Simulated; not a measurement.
# GdTaO3: one candidate of a structure search

Aim: relax a trial structure of GdTaO3 and see where it ends.

Program: an electronic-structure code. Level of theory: DFT PBE, scalar-relativistic, plane waves, PAW. These are calculated values, not measurements.

### Step 1. Starting point

It takes space group P4mm (No. 99, tetragonal). Conventional cell: a = 4.120 Å, b = 4.120 Å, c = 4.217 Å, α = 90.00°, β = 90.00°, γ = 90.00°. Gd (site symmetry 4mm) is surrounded by 8 O at 2.64 to 2.93 Å. Ta (site symmetry 4mm) has 6 O at 2.00 to 2.22 Å as nearest neighbours. O (site symmetry 4mm) has 2 Ta at 2.00 to 2.22 Å as nearest neighbours. O (site symmetry 2mm) has 2 Ta at 2.07 Å and 2 Gd at 2.64 Å as nearest neighbours.

Coordinates:

```cif
data_structure
_symmetry_space_group_name_H-M 'P4mm'
_symmetry_Int_Tables_number 99
_cell_length_a 4.1199
_cell_length_b 4.1199
_cell_length_c 4.2167
_cell_angle_alpha 90.000
_cell_angle_beta 90.000
_cell_angle_gamma 90.000
_cell_volume 71.57
loop_
_atom_site_label
_atom_site_type_symbol
_atom_site_symmetry_multiplicity
_atom_site_Wyckoff_symbol
_atom_site_fract_x
_atom_site_fract_y
_atom_site_fract_z
_atom_site_occupancy
Gd1 Gd 1 b 0.50000 0.50000 0.55898 1
Ta1 Ta 1 a 0.00000 0.00000 0.00460 1
O1 O 1 a 0.00000 0.00000 0.47900 1
O2 O 2 c 0.50000 0.00000 0.95071 1
```

A structure generator made this guess: species swapped into a database cell of SrZrO3 (P4mm, No. 99), with Gd on the Sr sites and Ta on the Zr sites. Lengths come from tabulated atomic sizes and are only a guess.

### Step 2. A first look at the guess

Contents of input.yaml:

```yaml
crystal:
  lattice:
    - [4.11991873, 0.0, 0.0]
    - [0.0, 4.11991873, 0.0]
    - [0.0, 0.0, 4.21670835]
  atoms:
    - { symbol: Gd, position: [0.5, 0.5, 0.55898398], spin: 7.0 }
    - { symbol: Ta, position: [0.0, 0.0, 0.004599] }
    - { symbol: O, position: [0.0, 0.0, 0.479002] }
    - { symbol: O, position: [0.5, 0.0, 0.95070797] }
    - { symbol: O, position: [0.0, 0.5, 0.95070797] }
basis:
  ecutwfc: 420
kpoints:
  mp_grid: { grid: [4, 4, 4] }
hamiltonian:
  xc: pbe
scf:
  occupations: { method: gaussian, width: 0.1 }
  lower_state_search: "off"
output:
  forces: true
  stress: true
  eigenvalues: true
  populations: true
magnetization:
  spin_polarized: true
```

The run is started by

```sh
> dft run input.yaml --threads 1 --pin off --max-ram 2560MiB --backend cpu --events-out ev --progress --plain --runs-dir out
```

Standard output, cut to the lines that bear on the results:

```text
Warning: RAYON_NUM_THREADS=1 ignored (pool sized by the plan → 1); use --threads N
Gd: projections on atomic orbitals take those of the free atom [Kr 4d10] 4f7 5s2 5p6 5d1 6s2, of charge +0.00 (hamiltonian.pseudopotentials.projection_atoms); the dataset's partial waves leave at most 2.5e-4 of an orbital's norm unspanned inside its sphere
[...]
Pseudopotentials: kind: paw
Pseudopotential: Gd, paw, valence charge 18, recommended cutoff 420 eV (normal), Gd.paw
Pseudopotential: Ta, paw, valence charge 13, recommended cutoff 420 eV (normal), Ta.paw
Pseudopotential: O, paw, valence charge 6, recommended cutoff 420 eV (normal), O.paw
Functional definition: PBE
[...]
Crystal: 5 atoms, lattice volume = 71.573 Å³
[...]
  atom   1  Gd     0.00000000     0.00000000     0.77284709
  atom   2  Ta     0.00000000     0.00000000    -1.68079572
  atom   3  O      0.00000000     0.00000000     0.44805765
  atom   4  O      0.00000000     0.00000000     0.22993446
  atom   5  O      0.00000000     0.00000000     0.22993446
[...]
--- Stress (GPa, compression-positive) ---
       -9.281610       0.000000      -0.000000
        0.000000      -9.281610       0.000000
       -0.000000       0.000000     -12.630489
  P = ⅓ Tr σ = -10.3979 GPa (-103.979 kbar)
--- Band table (eV; the first three rows and the last of 36) ---
[...]
--- Löwdin populations: 5 sites ---
  site symbol       q [e]    m [muB]
     0     Gd     17.0393     6.6688
     1     Ta     11.7478    -0.1483
     2      O      6.6932    -0.0163
     3      O      6.6777    -0.0145
     4      O      6.6777    -0.0145
  spilling = 0.003353 (of n_electrons = 49.000000)
```

Run time: 44 s. Hardware: 1 thread of Intel Xeon at 2.50GHz (Skylake/Cascade Lake), shared host; peak memory 0.4 GiB.

By site:

```
atom  moment in the atom's sphere (μB)  Löwdin electrons
 Gd1                              6.51             17.04
 Ta2                             -0.06             11.75
  O3                             -0.02              6.69
  O4                             -0.01              6.68
  O5                             -0.01              6.68
```

The Löwdin counts miss 0.16 of the 49 electrons, which the atomic orbitals do not span, so they are no charges.

From the probe: pressure -10.4 GPa, largest force 1.68 eV/Å, gap on this mesh none (metal). A cheap, loose relaxation comes first.

### Step 3. Coarse relaxation

Changes to input.yaml since step 2:

```diff
@@ -27 +27,6 @@
   spin_polarized: true
+relax:
+  adjacent_minimum: "off"
+  f_tol: 0.04
+  max_steps: 70
+  cell: { stress_tol: 0.4 }
```

The run is started by

```sh
> dft run input.yaml --threads 1 --pin off --max-ram 2560MiB --backend cpu --events-out ev --progress --plain --runs-dir out
```

Standard output:

```text
Warning: RAYON_NUM_THREADS=1 ignored (pool sized by the plan → 1); use --threads N
Gd: projections on atomic orbitals take those of the free atom [Kr 4d10] 4f7 5s2 5p6 5d1 6s2, of charge +0.00 (hamiltonian.pseudopotentials.projection_atoms); the dataset's partial waves leave at most 2.5e-4 of an orbital's norm unspanned inside its sphere
Engine: dft, x86_64-unknown-linux-gnu
[... 5 set-up lines as earlier in the session ...]
  parameter kappa = 0.804
  parameter beta = 0.06672455060314922
  exchange = pbe_x(kappa = kappa, mu = beta*pi^2/3)
  correlation = pbe_c(beta = beta)
Crystal: 5 atoms, lattice volume = 71.573 Å³
Basis set: ecut = 420 eV, 1383 PW (Γ), exchange–correlation on 60×60×60 points (8 copies of the dense FFT grid, shifted against one another)
Bands: 34, of which v1, the nominal top of the filled ones, is band 25 counted from 1 (24 counted from 0)
Symmetry: 8 space group operations
Space group: P4mm (ITA 99), of the structure as read, at distance tolerance 4.2e-5 Å
Magnetic group: BNS 99.163 (UNI 823), of the structure as read, at distance tolerance 4.2e-5 Å
k-points: 18 of 64 (time reversal used)
Non-local potential: Gd, projectors of the file, l = 0: 3, l = 1: 2, l = 2: 2, l = 3: 3
Non-local potential: Ta, projectors of the file, l = 0: 3, l = 1: 2, l = 2: 2, l = 3: 1
Non-local potential: O, projectors of the file, l = 0: 2, l = 1: 2, l = 2: 1
PAW form: soft (Blöchl's): semilocal exchange-correlation on the pseudo side does not see the compensation charge
PAW one-centre angular grid: Gd, 590 points (default); XC on 64 Gauss nodes
PAW one-centre angular grid: Ta, 590 points (default); XC on 64 Gauss nodes
PAW one-centre angular grid: O, 110 points (default); XC on 64 Gauss nodes
Initial density: superposition of atomic densities (chi_scale 0.1, normalization cell, long waves kept (reshape's long-wave potential 0.00 eV rms))
Starting moments: Σ|m| = 7 μB on 1 of 5 sites
Initial wavefunctions: pseudopotential atomic-orbital guess
Functional: x = pbe(κ = 0.804, μ = 0.2195149727645171), c = pbe(β = 0.06672455060314922)
SCF iter   1: F=—  HF=-20983.435860 eV  |F-HF|=—  |Δ(HF+E_count)|=         —  Δρ=5.57e-1 (↑2.16e-1 ↓5.57e-1)  dr2=4.91e2  dr2_m=2.54e1  M=0.447 μB ∫|m|=0.540 μB  β_m=0.02  ethr=3.10e-3  ⟨swp⟩=5.4  Hψ=4976  notcnv=0
Mixer restart at iter 1: flushing history
preconditioner: auto → Kerker (q_TF=auto, 2.561 Å⁻¹)  [metal: Δε(μ)=0.013 eV  Ē_g=11.274 eV  σ=0.100 eV  W_gap=0.07  n_scr=18 (ndim 8)  ℏωp=27.4 eV  f_vac=0.000  D(μ)=4.19/eV (n_scr^D=32)]
spin=Collinear: Kerker preconditioning applied to the charge; magnetization (m = ρ↑ − ρ↓) channel mixes plain (no charge-response kernel on spin).
SCF iter   2: F=—  HF=-20975.214351 eV  |F-HF|=—  |Δ(HF+E_count)|=    8.22e0  Δρ=1.73e-1 (↑1.73e-1 ↓9.37e-2)  dr2=4.59e1  dr2_m=4.89e0  M=5.000 μB ∫|m|=5.023 μB  β_m=0.09  ethr=3.10e-3  ⟨swp⟩=3.2  Hψ=2484  notcnv=0  defer=80
Mixer restart at iter 2: flushing history
SCF iter   3: F=—  HF=-20972.472898 eV  |F-HF|=—  |Δ(HF+E_count)|=    2.74e0  Δρ=1.51e-1 (↑1.51e-1 ↓7.44e-2)  dr2=2.85e1  dr2_m=4.84e0  M=5.000 μB ∫|m|=5.293 μB  β_m=0.39  ethr=3.10e-3  ⟨swp⟩=2.8  Hψ=2382  notcnv=0  defer=70
Mixer restart at iter 3: flushing history
SCF iter   4: F=—  HF=-20971.268314 eV  |F-HF|=—  |Δ(HF+E_count)|=    1.20e0  Δρ=1.16e-1 (↑1.16e-1 ↓6.74e-2)  dr2=8.32e0  dr2_m=4.80e0  M=5.537 μB ∫|m|=5.886 μB  β_m=0.92  ethr=3.10e-3  ⟨swp⟩=2.6  Hψ=2266  notcnv=0  defer=69
Mixer restart at iter 4: flushing history
SCF iter   5: F=—  HF=-20970.799589 eV  |F-HF|=—  |Δ(HF+E_count)|=   4.69e-1  Δρ=1.31e-1 (↑4.99e-2 ↓1.31e-1)  dr2=4.66e0  dr2_m=5.04e0  M=6.893 μB ∫|m|=7.136 μB  β_m=0.36  ethr=3.10e-3  ⟨swp⟩=2.6  Hψ=2668  notcnv=0  defer=65
Mixer restart at iter 5: flushing history
SCF iter   6: F=—  HF=-20969.709382 eV  |F-HF|=—  |Δ(HF+E_count)|=    1.09e0  Δρ=3.06e-2 (↑3.06e-2 ↓2.09e-2)  dr2=1.30e0  dr2_m=2.68e-1  M=5.945 μB ∫|m|=6.329 μB  β_m=1.00  ethr=3.10e-3  ⟨swp⟩=2.9  Hψ=1930  notcnv=0  defer=63
SCF iter   7: F=—  HF=-20970.397633 eV  |F-HF|=—  |Δ(HF+E_count)|=   6.88e-1  Δρ=2.08e-2 (↑2.08e-2 ↓1.58e-2)  dr2=1.66e0  dr2_m=6.88e-3  M=5.832 μB ∫|m|=6.263 μB  β_m=0.30  ethr=2.66e-3  ⟨swp⟩=2.0  Hψ=1683  notcnv=0  defer=65
Mixer restart at iter 7: flushing history
spin-set hold released at iteration 7 (site moments contracting): the magnetisation degrees of freedom join the quasi-Newton model from the next iteration; the mixer history was flushed
SCF iter   8: F=—  HF=-20971.383929 eV  |F-HF|=—  |Δ(HF+E_count)|=   9.86e-1  Δρ=8.15e-2 (↑1.71e-2 ↓8.15e-2)  dr2=4.20e0  dr2_m=1.30e0  M=6.751 μB ∫|m|=7.177 μB  β_m=0.65  ethr=2.66e-3  ⟨swp⟩=3.0  Hψ=1886  notcnv=0  defer=65  recentre
SCF iter   9: F=—  HF=-20971.724052 eV  |F-HF|=—  |Δ(HF+E_count)|=   3.40e-1  Δρ=5.84e-2 (↑1.25e-2 ↓5.84e-2)  dr2=2.21e0  dr2_m=7.03e-1  M=6.645 μB ∫|m|=7.094 μB  β_m=0.82  ethr=2.66e-3  ⟨swp⟩=2.4  Hψ=1916  notcnv=0  defer=66
SCF iter  10: F=—  HF=-20972.433735 eV  |F-HF|=—  |Δ(HF+E_count)|=   7.10e-1  Δρ=4.52e-2 (↑1.59e-2 ↓4.52e-2)  dr2=2.85e0  dr2_m=1.65e-1  M=6.883 μB ∫|m|=7.295 μB  β_m=0.68  ethr=2.66e-3  ⟨swp⟩=2.6  Hψ=2377  notcnv=0  defer=66
SCF iter  11: F=—  HF=-20971.976459 eV  |F-HF|=—  |Δ(HF+E_count)|=   4.57e-1  Δρ=3.38e-2 (↑4.89e-3 ↓3.38e-2)  dr2=1.10e0  dr2_m=1.70e-1  M=6.732 μB ∫|m|=7.168 μB  β_m=0.84  ethr=2.66e-3  ⟨swp⟩=2.6  Hψ=1970  notcnv=0  defer=67
SCF iter  12: F=—  HF=-20971.914915 eV  |F-HF|=—  |Δ(HF+E_count)|=   6.15e-2  Δρ=1.50e-2 (↑1.94e-3 ↓1.50e-2)  dr2=1.72e-1  dr2_m=3.83e-2  M=6.312 μB ∫|m|=6.757 μB  β_m=0.92  ethr=2.24e-3  ⟨swp⟩=1.6  Hψ=1479  notcnv=0  defer=66
SCF iter  13: F=—  HF=-20971.911521 eV  |F-HF|=—  |Δ(HF+E_count)|=   3.39e-3  Δρ=1.61e-3 (↑5.59e-4 ↓1.61e-3)  dr2=1.39e-3  dr2_m=6.26e-4  M=6.432 μB ∫|m|=6.872 μB  β_m=0.96  ethr=3.52e-4  ⟨swp⟩=1.7  Hψ=1335  notcnv=0  defer=68
SCF iter  14: F=—  HF=-20971.920676 eV  |F-HF|=—  |Δ(HF+E_count)|=   9.15e-3  Δρ=1.77e-2 (↑2.14e-3 ↓1.77e-2)  dr2=2.71e-1  dr2_m=4.92e-2  M=6.257 μB ∫|m|=6.691 μB  β_m=0.96  ethr=2.84e-6  ⟨swp⟩=2.0  Hψ=2153  notcnv=0  defer=68
SCF iter  15: F=—  HF=-20971.912715 eV  |F-HF|=—  |Δ(HF+E_count)|=   7.96e-3  Δρ=4.89e-3 (↑6.69e-4 ↓4.89e-3)  dr2=2.28e-2  dr2_m=3.36e-3  M=6.387 μB ∫|m|=6.812 μB  β_m=0.68  ethr=2.84e-6  ⟨swp⟩=2.0  Hψ=2268  notcnv=0  defer=68
SCF iter  16: F=—  HF=-20971.911838 eV  |F-HF|=—  |Δ(HF+E_count)|=   8.77e-4  Δρ=1.54e-3 (↑2.66e-4 ↓1.54e-3)  dr2=1.79e-3  dr2_m=4.53e-4  M=6.456 μB ∫|m|=6.878 μB  β_m=0.77  ethr=2.84e-6  ⟨swp⟩=2.1  Hψ=1886  notcnv=0  defer=65
SCF iter  17: F=—  HF=-20971.911800 eV  |F-HF|=—  |Δ(HF+E_count)|=   3.83e-5  Δρ=1.89e-4 (↑5.93e-5 ↓1.89e-4)  dr2=3.95e-5  dr2_m=5.09e-6  M=6.444 μB ∫|m|=6.864 μB  β_m=0.85  ethr=2.84e-6  ⟨swp⟩=1.0  Hψ=1164  notcnv=0  defer=65
SCF iter  18: F=—  HF=-20971.912101 eV  |F-HF|=—  |Δ(HF+E_count)|=   3.02e-4  Δρ=2.43e-4 (↑4.40e-5 ↓2.43e-4)  dr2=5.01e-5  dr2_m=1.06e-5  M=6.448 μB ∫|m|=6.862 μB  β_m=0.85  ethr=8.05e-8  ⟨swp⟩=2.1  Hψ=1882  notcnv=0  defer=65
SCF iter  19: F=—  HF=-20971.912102 eV  |F-HF|=—  |Δ(HF+E_count)|=   6.83e-7  Δρ=9.05e-5 (↑3.00e-5 ↓9.05e-5)  dr2=6.35e-6  dr2_m=1.97e-6  M=6.452 μB ∫|m|=6.862 μB  β_m=0.92  ethr=8.05e-8  ⟨swp⟩=1.4  Hψ=1184  notcnv=0  defer=65
SCF iter  20: F=—  HF=-20971.912105 eV  |F-HF|=—  |Δ(HF+E_count)|=   2.71e-6  Δρ=7.98e-5 (↑1.70e-5 ↓7.98e-5)  dr2=5.37e-6  dr2_m=9.78e-7  M=6.456 μB ∫|m|=6.859 μB  β_m=0.93  ethr=1.30e-8  ⟨swp⟩=2.1  Hψ=1836  notcnv=0  defer=65
SCF iter  21: F=—  HF=-20971.912106 eV  |F-HF|=—  |Δ(HF+E_count)|=   1.12e-6  Δρ=1.54e-5 (↑1.36e-5 ↓1.54e-5)  dr2=2.60e-7  dr2_m=7.67e-8  M=6.460 μB ∫|m|=6.858 μB  β_m=0.97  ethr=1.09e-8  ⟨swp⟩=2.2  Hψ=1815  notcnv=0  defer=65
SCF iter  22: F=—  HF=-20971.912106 eV  |F-HF|=—  |Δ(HF+E_count)|=   4.05e-7  Δρ=2.18e-5 (↑1.32e-5 ↓2.18e-5)  dr2=5.72e-7  dr2_m=6.25e-8  M=6.462 μB ∫|m|=6.857 μB  β_m=0.97  ethr=2.04e-10  ⟨swp⟩=11.1  Hψ=5801  notcnv=0
iter 23 did not close the SCF: its close was put off until two iterations running show no level that it waits for move by more than its bar (scf_convergence_deferred on its scf_iter line)
SCF iter  23: F=-20971.912106 eV  HF=-20971.912106 eV  |F-HF|=1.01e-7  |Δ(HF+E_count)|=  2.80e-10  Δρ=8.29e-6 (↑3.29e-6 ↓8.29e-6)  dr2=8.44e-8  dr2_m=7.73e-9  M=6.463 μB ∫|m|=6.856 μB  β_m=0.85  ethr=2.04e-10  ⟨swp⟩=3.3  Hψ=4792  notcnv=0
SCF iter  24: F=—  HF=-20971.912106 eV  |F-HF|=—  |Δ(HF+E_count)|=   2.01e-9  Δρ=1.34e-5 (↑1.92e-6 ↓1.34e-5)  dr2=1.65e-7  dr2_m=2.77e-8  M=6.463 μB ∫|m|=6.856 μB  β_m=0.92  ethr=1.72e-10  ⟨swp⟩=2.3  Hψ=1705  notcnv=0
SCF iter  25: F=-20971.912106 eV  HF=-20971.912106 eV  |F-HF|=3.67e-8  |Δ(HF+E_count)|=   3.17e-9  Δρ=5.88e-6 (↑2.20e-6 ↓5.88e-6)  dr2=3.79e-8  dr2_m=4.67e-9  M=6.463 μB ∫|m|=6.856 μB  ethr=1.72e-10  ⟨swp⟩=2.5  Hψ=3671  notcnv=0
SCF 1 converged in 25 iterations: F = -20971.912106 eV  dr2 = 3.79e-8
relax step   1: F+E_penalty+E_count = -20971.91210626 eV  Δ(F+E_penalty+E_count) = +0.000e0 eV  max|allowed force component| = 1.681e0 eV/Å  Δτ_max = 0.0000 Å  P = -10.398 GPa  Ω = 71.573 Å³  (25 SCF iters, dr2 threshold 1.00e-7 eV, accepted)
[... from here on, the SCF cycles and remarks between the steps are left out ...]
relax step   2: F+E_penalty+E_count = -20972.25546753 eV  Δ(F+E_penalty+E_count) = -3.434e-1 eV  max|allowed force component| = 7.575e-1 eV/Å  Δτ_max = 0.1955 Å  P = +4.721 GPa  Ω = 66.622 Å³  energy of the carried Pulay correction = +1.685e-2 eV  (13 SCF iters, dr2 threshold 5.00e-7 eV, accepted)
relax step   3: F+E_penalty+E_count = -20972.30160226 eV  Δ(F+E_penalty+E_count) = -4.613e-2 eV  max|allowed force component| = 4.299e-1 eV/Å  Δτ_max = 0.0606 Å  P = +1.316 GPa  Ω = 68.118 Å³  energy of the carried Pulay correction = +1.164e-2 eV  (15 SCF iters, dr2 threshold 5.00e-7 eV, accepted)
relax step   4: F+E_penalty+E_count = -20972.32471472 eV  Δ(F+E_penalty+E_count) = -2.311e-2 eV  max|allowed force component| = 1.582e-1 eV/Å  Δτ_max = 0.0691 Å  P = +0.305 GPa  Ω = 69.000 Å³  energy of the carried Pulay correction = +8.608e-3 eV  (12 SCF iters, dr2 threshold 5.00e-7 eV, accepted)
relax step   5: F+E_penalty+E_count = -20972.32789582 eV  Δ(F+E_penalty+E_count) = -3.181e-3 eV  max|allowed force component| = 4.659e-2 eV/Å  Δτ_max = 0.0224 Å  P = +0.195 GPa  Ω = 69.297 Å³  energy of the carried Pulay correction = +7.600e-3 eV  (10 SCF iters, dr2 threshold 5.00e-7 eV, accepted)
relax step   6: F+E_penalty+E_count = -20972.32802131 eV  Δ(F+E_penalty+E_count) = -1.255e-4 eV  max|allowed force component| = 4.730e-3 eV/Å  Δτ_max = 0.0037 Å  P = +0.005 GPa  Ω = 69.354 Å³  energy of the carried Pulay correction = +7.407e-3 eV  (7 SCF iters, dr2 threshold 5.00e-7 eV, accepted)
relax step   7: F+E_penalty+E_count = -20972.32413937 eV  Δ(F+E_penalty+E_count) = +3.882e-3 eV  max|allowed force component| = 5.109e-3 eV/Å  Δτ_max = 0.0000 Å  P = -0.126 GPa  Ω = 69.354 Å³  stress off target by 3.33e-1 GPa  SCF on the basis re-selected at this cell (its energy is not comparable with the rows above)  (7 SCF iters)
basis re-selected at this cell: Δ(F+E_penalty+E_count) = +3.882e-3 eV, ΔP = -0.130 GPa vs the last step (what re-selecting the basis moved, of the pressure what is left beyond the Pulay correction that the steps carried, after the strain that the cell walked since its last selection, with what the two solves' SCF thresholds leave and, on support functions, any second-order correction that the steps lacked; it is no measure of the basis error at this ecutwfc). The dense FFT grid was sized anew with the basis: this SCF ran on 30×30×27 points, the steps before it on 30×30×30, so part of this shift can come from that change (see relax.cell in the input reference). This SCF's stress stands 3.33e-1 GPa from its target on what of the cell is left free (relax.cell.stress_tol is 4.00e-1 GPa) and its largest allowed force component is 5.11e-3 eV/Å (relax.f_tol is 4.00e-2 eV/Å): within both
SCF converged after 7 iterations
Magnetization: 6.8314 μB (27.9157 up, 21.0843 down)
Absolute magnetization: 7.0362 μB (∫|ρ↑−ρ↓|, with the PAW one-centre terms)
Spin contamination: 0.1688 ħ² per cell (⟨S²⟩ above its minimum at these occupations)
Per-site moments (μB) at R_I (Å): [(6.609715426650147, 0.9901069591493263), (-0.034574918190173984, 0.8194040869272365), (0.0003160118482991763, 0.8194040869272365), (-0.004954401752539983, 0.8577436226402012), (-0.004954401752540707, 0.8577436226402012)]
Free energy (F): -20972.324139 eV
Harris-Foulkes:  -20972.324139 eV  (|F-HF|=4.37e-11)
Internal energy: -20972.302215 eV  (E = F + TS)
E sigma→0 (E₀):  -20972.313177 eV
Entropy (-TS):   -0.021924 eV (-4.385 meV/atom)
Fermi energy:    15.138657 eV
--- Per-component energies (eV) ---
  E_band       = -118.704297
  E_kinetic    = 1290.882606
  E_local      = -3694.127876  (includes V_loc(G=0)·N_el)
  E_nonlocal   = 461.813889
  E_hartree    = 1446.673612
  E_xc         = -671.095093
  E_vxc        = -737.059793  (∫ρ·V_xc dr)
  E_paw        = -15327.776725  (= ΣΔE_a)
  E_vpaw       = -333.568274  (= ΣTr[D̂ρ^β])
  E_aug_tail   = 0.007612  (compensation charges beyond the density's cutoff)
  E_ewald      = -4478.680243
  E_smearing   = -0.021924  (= −TS)
  E_closure    = 0.000000  (closes the sum)
  Σ components = -20972.324139   (vs F -20972.324139, Δ=0.00e0)
--- Forces (eV/Å), atoms counted from 1 ---
  atom   1  Gd     0.00000000     0.00000000    -0.00038059
  atom   2  Ta     0.00000000     0.00000000    -0.00510885
  atom   3  O      0.00000000    -0.00000000    -0.00199073
  atom   4  O     -0.00000000    -0.00000000     0.00374146
  atom   5  O      0.00000000     0.00000000     0.00374146
  max |Σ_I F_I| component: 2.74e-6 eV/Å
--- Stress (GPa, compression-positive) ---
       -0.021832      -0.000000      -0.000000
       -0.000000      -0.021832      -0.000000
        0.000000      -0.000000      -0.333150
  P = ⅓ Tr σ = -0.1256 GPa (-1.256 kbar)
--- Band table (eV; the first three rows and the last of 36) ---
  k-point 0 ↑: bands = ["-54.7308", "-30.7196", "-21.4165", "-21.3168", "-21.3168", "-8.7001", "-8.3129", "-8.3129", "-6.2192", "-5.8453", "-5.4010", "8.1451", "8.2506", "8.2506", "9.1430", "9.1430", "9.2255", "10.1657", "10.1657", "10.1990", "10.4242", "10.4242", "10.4855", "10.5077", "10.5149", "10.7868", "10.7868", "13.0384", "14.2393", "14.3264", "14.3264", "16.3095", "17.0477", "18.0893"]
[... 3 lines left out ...]
--- Relaxed structure (6 steps of the walk, 6 accepted, 1 SCFs on fresh bases) ---
  F+E_penalty+E_count = -20972.32413937 eV   max|allowed force component| = 5.109e-3 eV/Å   (the final SCF, on the basis selected at the relaxed cell)
  cell:  # Å, volume = 69.3540 Å³
    - [4.154336488329064, 7.644319645851306e-34, -3.822159822925653e-33]
    - [7.644319645851306e-34, 4.154336488329064, 0.0]
    - [-3.911954166233061e-33, 0.0, 4.018537658322678]
  atoms:
    - { symbol: Gd, position: [0.5, 0.5, 0.6409549151049783] }
    - { symbol: Ta, position: [2.4322941539892558e-34, 1.0295115178936058e-83, -0.035892115029216486] }
    - { symbol: O, position: [-2.4761192738809544e-34, -1.6472184286297693e-83, 0.4584255495104169] }
    - { symbol: O, position: [0.5, 2.1382117680737565e-50, 0.9402562852069107] }
    - { symbol: O, position: [5.405098119976113e-35, 0.5, 0.9402562852069107] }
--- Löwdin populations: 5 sites ---
  site symbol       q [e]    m [muB]
     0     Gd     17.1788     6.9255
     1     Ta     11.7347    -0.0878
     2      O      6.6752     0.0016
     3      O      6.6299    -0.0013
     4      O      6.6299    -0.0013
  spilling = 0.003092 (of n_electrons = 49.000000)
```

It took 3.1 min on 1 thread of Intel Xeon at 2.50GHz (Skylake/Cascade Lake), shared host; peak memory 0.41 GiB.

The steps of the relaxation:

```
step  energy from step 1 (eV/cell)  largest force component (eV/Å)  pressure (GPa)  volume (Å³)
   1                        0.0000                          1.6808          -10.40        71.57
   2                       -0.3434                          0.7575            4.72        66.62
   3                       -0.3895                          0.4299            1.32        68.12
   4                       -0.4126                          0.1582            0.31        69.00
   5                       -0.4158                          0.0466            0.20        69.30
   6                       -0.4159                          0.0047            0.00        69.35
   7                       -0.4120                          0.0051           -0.13        69.35
```

Step 1 is the start. Step 7 repeats the geometry before it on a plane-wave basis chosen anew for that cell, so its energy need not be comparable with the rows above.

|  | before | after | change |
| --- | --- | --- | --- |
| a (Å) | 4.120 | 4.154 | +0.8 % |
| b (Å) | 4.120 | 4.154 | +0.8 % |
| c (Å) | 4.217 | 4.019 | -4.7 % |
| volume (Å³/atom) | 14.31 | 13.87 | -3.1 % |
| shortest distance (Å) | 2.000 | 1.986 | -0.7 % |
| space group (0.01 Å) | P4mm | P4mm | same |

The run keeps the 8 symmetry operations of the start, so it could not have lowered the symmetry.

Per atom:

```
atom  moment in the atom's sphere (μB)  Löwdin electrons
 Gd1                              6.61             17.18
 Ta2                             -0.03             11.73
  O3                              0.00              6.68
  O4                              0.00              6.63
  O5                              0.00              6.63
```

The Löwdin counts miss 0.15 of the 49 electrons, which the atomic orbitals do not span, so they are no charges.

(Continued in part 2 of 3.)
